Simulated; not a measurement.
ZrSe: band structure with PBE

The system is ZrSe.

```
Zr Se
1.0
     3.57759    0.00000    0.00000
    -1.78879    3.09828    0.00000
     0.00000    0.00000    3.62877
Zr Se
1 1
Direct
  0.00000 0.00000 0.00000
  0.33333 0.66667 0.50000
```

The cell comes from a database or a generator and needn't be the stable form of this composition.

```
Program                             : unnamed code
Task                                : band structure
Functional                          : PBE
Potentials or basis                 : built-in PAW
Cutoff                              : 420 eV (not typed: the program's choice for these potentials)
k mesh                              : 7 × 7 × 5
Occupations                         : fermi-dirac, width 0.05 eV
Spin                                : spin-orbit coupling, no magnetisation
Path                                : [["G", "M", "K", "G", "A", "L", "H", "A"], ["L", "M"], ["K", "H"]]
Points for each segment of the path : 14
```

The pressure is 0.4 GPa and the band gap on the k mesh is none (metal or under the smearing width).

Stress tensor (GPa, compression positive):
```
0.26 0.00 0.00
0.00 0.26 0.00
0.00 0.00 0.74
```

Levels at the corners of the path, in eV from the Fermi level:
| point | band 25 | band 26 | band 27 | band 28 | band 29 | band 30 | band 31 | band 32 |
| --- | --- | --- | --- | --- | --- | --- | --- | --- |
| Γ | -3.05 | -3.05 | -2.59 | -2.59 | 1.62 | 1.62 | 1.68 | 1.68 |
| M | -3.05 | -3.05 | -2.15 | -2.15 | 1.02 | 1.02 | 2.71 | 2.71 |
| K | -4.31 | -4.29 | -0.10 | -0.06 | 0.38 | 0.51 | 0.98 | 1.04 |
| Γ | -3.05 | -3.05 | -2.59 | -2.59 | 1.62 | 1.62 | 1.68 | 1.68 |
| A | -2.80 | -2.80 | -0.18 | -0.18 | -0.09 | -0.09 | 1.62 | 1.62 |
| L | -4.43 | -4.43 | -0.76 | -0.76 | 2.25 | 2.25 | 2.80 | 2.80 |
| H | -4.55 | -4.34 | -0.36 | -0.34 | 2.50 | 2.60 | 2.65 | 2.69 |
| A | -2.80 | -2.80 | -0.18 | -0.18 | -0.09 | -0.09 | 1.62 | 1.62 |
| L | -4.43 | -4.43 | -0.76 | -0.76 | 2.25 | 2.25 | 2.80 | 2.80 |
| M | -3.05 | -3.05 | -2.15 | -2.15 | 1.02 | 1.02 | 2.71 | 2.71 |
| K | -4.31 | -4.29 | -0.10 | -0.06 | 0.38 | 0.51 | 0.98 | 1.04 |
| H | -4.55 | -4.34 | -0.36 | -0.34 | 2.50 | 2.60 | 2.65 | 2.69 |

Run time: 23 s on 2 threads of Intel(R) Xeon(R) Processor @ 2.50GHz (Skylake/Cascade Lake), with other jobs on the host, peak memory 0.52 GiB.
